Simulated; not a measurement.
# CsH: the cell at several levels of theory, part 3 of 3

Plane waves. The steps go on from the part before.

## 5. Relaxation with LDA

It starts from the cell of step 2.

input.yaml reads:

```yaml
crystal:
  lattice:
    - [0.0, 3.2166998731, 3.2166998731]
    - [3.2166998731, 0.0, 3.2166998731]
    - [3.2166998731, 3.2166998731, 0.0]
  atoms:
    - { symbol: Cs, position: [0.0, 0.0, 0.0] }
    - { symbol: H, position: [0.5, 0.5, 0.5] }
kpoints:
  mp_grid: { grid: [6, 6, 6] }
hamiltonian:
  xc: lda
scf:
  occupations: { method: fermi_dirac, width: 0.02 }
relax:
  f_tol: 0.005
  cell: {}
output:
  write_density: true
  write_potential: true
  elf: true
  volumetric_format: npy
```

On the command line:

```console
$ dft run input.yaml --threads 2 --pin off --max-ram 20275MiB --backend cpu --events-out ev --progress --plain --runs-dir out
```

Log:

```text
Engine: dft, x86_64-unknown-linux-gnu
Pseudopotentials: kind: paw
Pseudopotential: Cs, paw, valence charge 9, recommended cutoff 420 eV (normal), Cs.paw
Pseudopotential: H, paw, valence charge 1, recommended cutoff 420 eV (normal), H.paw
Functional definition: SPW92
  exchange = slater_x
  correlation = pw_c
Crystal: 2 atoms, lattice volume = 66.567 Å³
Basis set: ecut = 420 eV, 1291 PW (Γ)
Bands: 9, of which v1, the nominal top of the filled ones, is band 5 counted from 1 (4 counted from 0)
Symmetry: 48 space group operations
Space group: Fm-3m (ITA 225), of the structure as read, at distance tolerance 4.1e-5 Å
k-points: 16 of 216
Non-local potential: Cs, projectors of the file, l = 0: 3, l = 1: 2, l = 2: 2, l = 3: 2
Non-local potential: H, projectors of the file, l = 0: 2, l = 1: 1
PAW form: soft (Blöchl's): semilocal exchange-correlation on the pseudo side does not see the compensation charge
PAW frozen core: Cs, regenerated for the run's functional, and the local potential with it (the file was generated under x = pbe(κ = 0.804, μ = 0.2195149727645171), c = pbe(β = 0.06672455060314922))
PAW one-centre angular grid: Cs, 194 points (default); XC on 64 Gauss nodes
PAW one-centre angular grid: H, 110 points (default); XC on 64 Gauss nodes
Initial density: superposition of atomic densities (neutral atoms: chi_scale 0, normalization atom), corrected by the library's trained network
Initial wavefunctions: pseudopotential atomic-orbital guess
Functional: x = slater, c = lda
SCF iter   1: F=—  HF=-5520.892328 eV  |F-HF|=—  |Δ(HF+E_count)|=         —  Δρ=7.83e-3  dr2=4.53e-2  ethr=1.77e-3  ⟨swp⟩=6.5  Hψ=1219  notcnv=0
preconditioner: auto → none  [insulator: Δε(μ)=1.765 eV  Ē_g=11.201 eV  σ=0.020 eV  W_gap=1.00  n_scr=14 (ndim 8)  ℏωp=12.9 eV  f_vac=0.019  D(μ)=0.00/eV (n_scr^D=0)  ε∞_Penn≈2.3]
SCF iter   2: F=—  HF=-5520.876523 eV  |F-HF|=—  |Δ(HF+E_count)|=   1.58e-2  Δρ=1.38e-3  dr2=9.44e-4  ethr=4.53e-4  ⟨swp⟩=2.1  Hψ=327  notcnv=0
SCF iter   3: F=—  HF=-5520.876334 eV  |F-HF|=—  |Δ(HF+E_count)|=   1.89e-4  Δρ=4.84e-4  dr2=1.04e-4  ethr=9.44e-6  ⟨swp⟩=1.6  Hψ=160  notcnv=0
SCF iter   4: F=—  HF=-5520.876309 eV  |F-HF|=—  |Δ(HF+E_count)|=   2.55e-5  Δρ=4.87e-5  dr2=6.80e-7  ethr=1.04e-6  ⟨swp⟩=1.4  Hψ=179  notcnv=0
SCF iter   5: F=—  HF=-5520.876308 eV  |F-HF|=—  |Δ(HF+E_count)|=   3.38e-7  Δρ=3.38e-6  dr2=6.77e-9  ethr=6.80e-9  ⟨swp⟩=2.3  Hψ=221  notcnv=0
SCF iter   6: F=-5520.876308 eV  HF=-5520.876308 eV  |F-HF|=4.27e-11  |Δ(HF+E_count)|=   2.55e-9  Δρ=1.02e-6  dr2=3.15e-10  ethr=6.77e-11  ⟨swp⟩=5.6  Hψ=698  notcnv=0
SCF 1 converged in 6 iterations: F = -5520.876308 eV  dr2 = 3.15e-10
relax step   1: F+E_penalty+E_count = -5520.87630819 eV  Δ(F+E_penalty+E_count) = +0.000e0 eV  max|allowed force component| = 8.505e-31 eV/Å  Δτ_max = 0.0000 Å  P = -1.428 GPa  Ω = 66.567 Å³  (6 SCF iters, dr2 threshold 1.00e-7 eV, accepted)
Crystal: 2 atoms, lattice volume = 61.947 Å³
Basis set: ecut = 420 eV, 1243 PW (Γ)
Initial density: handed on by an earlier stage of this run
Initial wavefunctions: those handed on with the density
iter 1 solved again at ethr=9.91e-5 eV; its pass at ethr=3.10e-3 eV (dr2=9.91e-3 eV) is discarded
SCF iter   1: F=—  HF=-5520.914522 eV  |F-HF|=—  |Δ(HF+E_count)|=         —  Δρ=2.97e-3  dr2=9.63e-3  ethr=9.91e-5  ⟨swp⟩=1.1  Hψ=1387  notcnv=0
preconditioner: auto → none  [insulator: Δε(μ)=1.998 eV  Ē_g=11.275 eV  σ=0.020 eV  W_gap=1.00  n_scr=14 (ndim 8)  ℏωp=13.3 eV  f_vac=0.000  D(μ)=0.00/eV (n_scr^D=0)  ε∞_Penn≈2.4]
SCF iter   2: F=—  HF=-5520.910911 eV  |F-HF|=—  |Δ(HF+E_count)|=   3.61e-3  Δρ=3.76e-4  dr2=1.21e-4  ethr=9.63e-5  ⟨swp⟩=2.1  Hψ=224  notcnv=0
SCF iter   3: F=—  HF=-5520.910939 eV  |F-HF|=—  |Δ(HF+E_count)|=   2.77e-5  Δρ=2.07e-4  dr2=2.25e-5  ethr=1.21e-6  ⟨swp⟩=2.0  Hψ=163  notcnv=0
SCF iter   4: F=-5520.910948 eV  HF=-5520.910948 eV  |F-HF|=8.58e-8  |Δ(HF+E_count)|=   9.27e-6  Δρ=1.43e-5  dr2=1.46e-7  ethr=2.00e-9  ⟨swp⟩=6.6  Hψ=834  notcnv=0
SCF 2 converged in 4 iterations: F = -5520.910948 eV  dr2 = 1.46e-7
relax step   2: F+E_penalty+E_count = -5520.91094807 eV  Δ(F+E_penalty+E_count) = -3.464e-2 eV  max|allowed force component| = 1.726e-30 eV/Å  Δτ_max = 0.0000 Å  P = -0.896 GPa  Ω = 61.947 Å³  energy of the carried Pulay correction = +6.556e-4 eV  (4 SCF iters, dr2 threshold 2.00e-7 eV, accepted)
Crystal: 2 atoms, lattice volume = 55.485 Å³
Basis set: ecut = 420 eV, 1067 PW (Γ)
iter 1 solved again at ethr=2.46e-4 eV; its pass at ethr=3.10e-3 eV (dr2=2.46e-2 eV) is discarded
SCF iter   1: F=—  HF=-5520.936047 eV  |F-HF|=—  |Δ(HF+E_count)|=         —  Δρ=5.12e-3  dr2=2.46e-2  ethr=2.46e-4  ⟨swp⟩=1.0  Hψ=1434  notcnv=0
preconditioner: auto → none  [insulator: Δε(μ)=1.887 eV  Ē_g=11.430 eV  σ=0.020 eV  W_gap=1.00  n_scr=8 (ndim 8)  ℏωp=14.1 eV  f_vac=0.000  D(μ)=0.00/eV (n_scr^D=0)  ε∞_Penn≈2.5]
SCF iter   2: F=—  HF=-5520.926391 eV  |F-HF|=—  |Δ(HF+E_count)|=   9.66e-3  Δρ=6.19e-4  dr2=3.45e-4  ethr=2.46e-4  ⟨swp⟩=2.0  Hψ=223  notcnv=0
SCF iter   3: F=—  HF=-5520.926418 eV  |F-HF|=—  |Δ(HF+E_count)|=   2.68e-5  Δρ=3.45e-4  dr2=5.10e-5  ethr=3.45e-6  ⟨swp⟩=1.6  Hψ=295  notcnv=0
SCF iter   4: F=—  HF=-5520.926432 eV  |F-HF|=—  |Δ(HF+E_count)|=   1.38e-5  Δρ=4.77e-5  dr2=1.32e-6  ethr=5.10e-7  ⟨swp⟩=2.5  Hψ=224  notcnv=0
SCF iter   5: F=-5520.926431 eV  HF=-5520.926431 eV  |F-HF|=1.54e-8  |Δ(HF+E_count)|=   5.54e-7  Δρ=6.05e-6  dr2=3.15e-8  ethr=2.00e-9  ⟨swp⟩=8.1  Hψ=769  notcnv=0
SCF 3 converged in 5 iterations: F = -5520.926431 eV  dr2 = 3.15e-8
relax step   3: F+E_penalty+E_count = -5520.92643114 eV  Δ(F+E_penalty+E_count) = -1.548e-2 eV  max|allowed force component| = 3.057e-30 eV/Å  Δτ_max = 0.0000 Å  P = +0.280 GPa  Ω = 55.485 Å³  energy of the carried Pulay correction = +1.656e-3 eV  (5 SCF iters, dr2 threshold 2.00e-7 eV, accepted)
Crystal: 2 atoms, lattice volume = 56.897 Å³
Basis set: ecut = 420 eV, 1139 PW (Γ)
iter 1 solved again at ethr=1.39e-5 eV; its pass at ethr=3.10e-3 eV (dr2=1.39e-3 eV) is discarded
SCF iter   1: F=—  HF=-5520.927872 eV  |F-HF|=—  |Δ(HF+E_count)|=         —  Δρ=1.26e-3  dr2=1.56e-3  ethr=1.39e-5  ⟨swp⟩=2.3  Hψ=1354  notcnv=0
preconditioner: auto → none  [insulator: Δε(μ)=1.714 eV  Ē_g=11.414 eV  σ=0.020 eV  W_gap=1.00  n_scr=8 (ndim 8)  ℏωp=13.9 eV  f_vac=0.005  D(μ)=0.00/eV (n_scr^D=0)  ε∞_Penn≈2.5]
SCF iter   2: F=—  HF=-5520.927267 eV  |F-HF|=—  |Δ(HF+E_count)|=   6.05e-4  Δρ=1.62e-4  dr2=1.98e-5  ethr=1.39e-5  ⟨swp⟩=2.1  Hψ=216  notcnv=0
SCF iter   3: F=—  HF=-5520.927266 eV  |F-HF|=—  |Δ(HF+E_count)|=   1.60e-6  Δρ=8.16e-5  dr2=2.92e-6  ethr=1.98e-7  ⟨swp⟩=1.9  Hψ=199  notcnv=0
SCF iter   4: F=-5520.927266 eV  HF=-5520.927266 eV  |F-HF|=1.51e-9  |Δ(HF+E_count)|=   8.60e-7  Δρ=8.88e-6  dr2=3.58e-8  ethr=1.96e-9  ⟨swp⟩=6.6  Hψ=773  notcnv=0
SCF 4 converged in 4 iterations: F = -5520.927266 eV  dr2 = 3.58e-8
relax step   4: F+E_penalty+E_count = -5520.92726639 eV  Δ(F+E_penalty+E_count) = -8.353e-4 eV  max|allowed force component| = 3.205e-31 eV/Å  Δτ_max = 0.0000 Å  P = -0.033 GPa  Ω = 56.897 Å³  energy of the carried Pulay correction = +1.428e-3 eV  (4 SCF iters, dr2 threshold 1.96e-7 eV, accepted)
Initial wavefunctions: pseudopotential atomic-orbital guess (no wavefunctions were taken with the density)
iter 1 solved again at ethr=4.61e-7 eV; its pass at ethr=3.10e-3 eV (dr2=4.61e-5 eV) is discarded
SCF iter   1: F=—  HF=-5520.926318 eV  |F-HF|=—  |Δ(HF+E_count)|=         —  Δρ=1.42e-4  dr2=1.11e-6  ethr=4.61e-7  ⟨swp⟩=2.9  Hψ=1619  notcnv=0
preconditioner: auto → none  [insulator: Δε(μ)=1.757 eV  Ē_g=11.409 eV  σ=0.020 eV  W_gap=1.00  n_scr=8 (ndim 8)  ℏωp=13.9 eV  f_vac=0.003  D(μ)=0.00/eV (n_scr^D=0)  ε∞_Penn≈2.5]
SCF iter   2: F=—  HF=-5520.926321 eV  |F-HF|=—  |Δ(HF+E_count)|=   2.27e-6  Δρ=7.00e-5  dr2=2.39e-7  ethr=1.11e-8  ⟨swp⟩=1.7  Hψ=158  notcnv=0
SCF iter   3: F=—  HF=-5520.926321 eV  |F-HF|=—  |Δ(HF+E_count)|=   8.39e-7  Δρ=5.88e-6  dr2=3.88e-9  ethr=2.39e-9  ⟨swp⟩=1.6  Hψ=165  notcnv=0
SCF iter   4: F=—  HF=-5520.926321 eV  |F-HF|=—  |Δ(HF+E_count)|=   3.59e-9  Δρ=2.51e-7  dr2=2.44e-11  ethr=3.88e-11  ⟨swp⟩=2.0  Hψ=170  notcnv=0
SCF iter   5: F=-5520.926321 eV  HF=-5520.926321 eV  |F-HF|=0.00e0  |Δ(HF+E_count)|=  7.28e-12  Δρ=7.46e-8  dr2=1.25e-12  ethr=1.00e-12  ⟨swp⟩=5.6  Hψ=537  notcnv=0
SCF 5 converged in 5 iterations: F = -5520.926321 eV  dr2 = 1.25e-12
relax step   5: F+E_penalty+E_count = -5520.92632142 eV  Δ(F+E_penalty+E_count) = +9.450e-4 eV  max|allowed force component| = 1.150e-31 eV/Å  Δτ_max = 0.0000 Å  P = -0.047 GPa  Ω = 56.897 Å³  stress off target by 4.66e-2 GPa  SCF on the basis re-selected at this cell (its energy is not comparable with the rows above)  (5 SCF iters)
basis re-selected at this cell: Δ(F+E_penalty+E_count) = +9.450e-4 eV, ΔP = -0.014 GPa vs the last step (what re-selecting the basis moved, of the pressure what is left beyond the Pulay correction that the steps carried, after the strain that the cell walked since its last selection, with what the two solves' SCF thresholds leave and, on support functions, any second-order correction that the steps lacked; it is no measure of the basis error at this ecutwfc). The dense FFT grid was sized anew with the basis: this SCF ran on 30×30×30 points, the steps before it on 32×32×32, so part of this shift can come from that change (see relax.cell in the input reference). This SCF's stress stands 4.66e-2 GPa from its target on what of the cell is left free (relax.cell.stress_tol is 5.00e-2 GPa) and its largest allowed force component is 1.15e-31 eV/Å (relax.f_tol is 5.00e-3 eV/Å): within both
SCF converged after 5 iterations
Free energy (F): -5520.926321 eV
Harris-Foulkes:  -5520.926321 eV  (|F-HF|=0.00e0)
Internal energy: -5520.926321 eV  (E = F + TS)
E sigma→0 (E₀):  -5520.926321 eV
Fermi energy:    5.090185 eV
--- Per-component energies (eV) ---
  E_band       = -52.647904
  E_kinetic    = 155.775518
  E_local      = -238.186556  (includes V_loc(G=0)·N_el)
  E_nonlocal   = 33.856884
  E_hartree    = 79.023654
  E_xc         = -181.875456
  E_vxc        = -138.447752  (∫ρ·V_xc dr)
  E_paw        = -4903.311123  (= ΣΔE_a)
  E_vpaw       = -23.692255  (= ΣTr[D̂ρ^β])
  E_aug_tail   = -0.001045  (compensation charges beyond the density's cutoff)
  E_ewald      = -466.478755
  E_core_change = 0.270556  (= ΣΔE_core)
  E_smearing   = -0.000000  (= −TS)
  E_closure    = 0.000000  (closes the sum)
  Σ components = -5520.926321   (vs F -5520.926321, Δ=0.00e0)
--- Forces (eV/Å), atoms counted from 1 ---
  atom   1  Cs     0.00000000     0.00000000     0.00000000
  atom   2  H      0.00000000     0.00000000     0.00000000
  max |Σ_I F_I| component: 1.58e-30 eV/Å
--- Stress (GPa, compression-positive) ---
       -0.046645      -0.000000      -0.000000
       -0.000000      -0.046645      -0.000000
       -0.000000       0.000000      -0.046645
  P = ⅓ Tr σ = -0.0466 GPa (-0.466 kbar)
--- Band table (eV; the first three rows and the last of 16) ---
  k-point 0: bands = ["-17.4018", "-3.6190", "-3.6190", "-3.6190", "2.0541", "9.1813", "9.1813", "9.1813", "10.3330"]
  k-point 1: bands = ["-17.3693", "-3.9844", "-3.6539", "-3.6539", "2.5811", "8.2591", "9.3469", "9.3469", "9.9226"]
  k-point 2: bands = ["-17.3030", "-4.5967", "-3.7217", "-3.7217", "3.5956", "6.7591", "8.9670", "8.9670", "10.4216"]
  k-point 15: bands = ["-17.2266", "-4.5244", "-4.1986", "-4.0793", "3.0262", "7.4336", "8.9644", "9.7240", "12.8664"]
--- Relaxed structure (4 steps of the walk, 4 accepted, 1 SCFs on fresh bases) ---
  F+E_penalty+E_count = -5520.92632142 eV   max|allowed force component| = 1.150e-31 eV/Å   (the final SCF, on the basis selected at the relaxed cell)
  cell:  # Å, volume = 56.8974 Å³
    - [1.2228892878949412e-33, 3.052724055151907, 3.052724055151907]
    - [3.052724055151907, 2.3375019200908516e-33, 3.052724055151907]
    - [3.052724055151907, 3.052724055151907, -1.1751201750865455e-33]
  atoms:
    - { symbol: Cs, position: [-4.053890999761561e-36, 3.742053230532989e-36, 6.548593153500515e-36] }
    - { symbol: H, position: [0.5, 0.5, 0.5] }
```

It took 1.7 s on 2 threads of AMD EPYC 7R13 (Zen 3), shared host; peak memory 0.53 GiB.

The steps:

```csv
step,energy change (meV/atom),largest force (eV/Å),pressure (GPa),volume (Å³/atom)
1,0.0,0.0000,-1.43,33.284
2,-17.3,0.0000,-0.90,30.974
3,-25.1,0.0000,0.28,27.743
4,-25.5,0.0000,-0.03,28.449
5,-25.0,0.0000,-0.05,28.449
```

Step 5 solves the same cell on a plane-wave basis chosen anew, so the energy can jump there without a move.

The table lists every geometry solved, with passes on a fresh basis, whose energies don't compare exactly with the rows above.

```
                       before   after    change
                a (Å)   6.433   6.105   -5.10 %
     volume (Å³/atom)  33.284  28.449  -14.53 %
shortest distance (Å)   3.217   3.053   -5.10 %
          space group   Fm-3m   Fm-3m      same
```

## 6. Relaxation with HSE06

It starts from the cell of step 3.

input.yaml reads:

```yaml
crystal:
  lattice:
    - [0.0, 3.1891955899, 3.1891955899]
    - [3.1891955899, 0.0, 3.1891955899]
    - [3.1891955899, 3.1891955899, 0.0]
  atoms:
    - { symbol: Cs, position: [0.0, 0.0, 0.0] }
    - { symbol: H, position: [0.5, 0.5, 0.5] }
kpoints:
  mp_grid: { grid: [4, 4, 4] }
hamiltonian:
  xc: hse06
scf:
  occupations: { method: fermi_dirac, width: 0.02 }
relax:
  f_tol: 0.005
  cell: {}
```

Log (excerpt; [...] marks lines left out):

```text
[...]
[... 3 set-up lines as earlier in the session ...]
Functional definition: HSE06
[...]
Crystal: 2 atoms, lattice volume = 64.874 Å³
Basis set: ecut = 420 eV, 1243 PW (Γ), exchange–correlation on 64×64×64 points (8 copies of the dense FFT grid, shifted against one another)
[...]
  cell:  # Å, volume = 65.7038 Å³
    - [3.7578368742604974e-34, 3.2027290275622233, 3.2027290275622233]
    - [3.2027290275622233, 9.299053960034451e-34, 3.2027290275622233]
    - [3.2027290275622233, 3.2027290275622233, 2.229225264391821e-34]
  atoms:
    - { symbol: Cs, position: [-4.0888525955775555e-36, 4.246116156934833e-36, 4.560643279686003e-36] }
    - { symbol: H, position: [0.49999999999999994, 0.49999999999999994, 0.49999999999999994] }
```

Wall time 27 s (1 × NVIDIA H100 80GB HBM3 with 2 threads of AMD EPYC 7R13 (Zen 3), shared host); peak host memory 1.7 GiB.

Step by step:

```csv
step,energy change (meV/atom),largest force (eV/Å),pressure (GPa),volume (Å³/atom)
1,0.0,0.0000,0.13,32.437
2,-0.1,0.0000,0.06,32.640
3,-0.1,0.0000,0.00,32.852
4,-0.2,0.0000,0.00,32.852
```

Step 4 solves the same cell on a plane-wave basis chosen anew, so the energy can jump there without a move.

The table lists every geometry solved, with passes on a fresh basis, whose energies don't compare exactly with the rows above.

```
                       before   after   change
                a (Å)   6.378   6.405  +0.42 %
     volume (Å³/atom)  32.437  32.852  +1.28 %
shortest distance (Å)   3.189   3.203  +0.42 %
          space group   Fm-3m   Fm-3m     same
```

## 7. The cells side by side

The summary covers parts 1 to 3.

```
 level  a (Å)  volume (Å³/atom)  space group  SCF geometries
   PBE  6.433            33.284        Fm-3m               4
r2SCAN  6.378            32.437        Fm-3m               4
PBEsol  6.257            30.618        Fm-3m               5
   LDA  6.105            28.449        Fm-3m               5
 HSE06  6.405            32.852        Fm-3m               4
```

The first relaxation changed the volume by +2.4 % from the start. The volume runs from LDA (least) to PBE (most), a spread of 17.0 %, or 5.4 % in length if all axes shared it alike. The meshes differ: PBE 6×6×6, r2SCAN 6×6×6, PBEsol 6×6×6, LDA 6×6×6, HSE06 4×4×4.
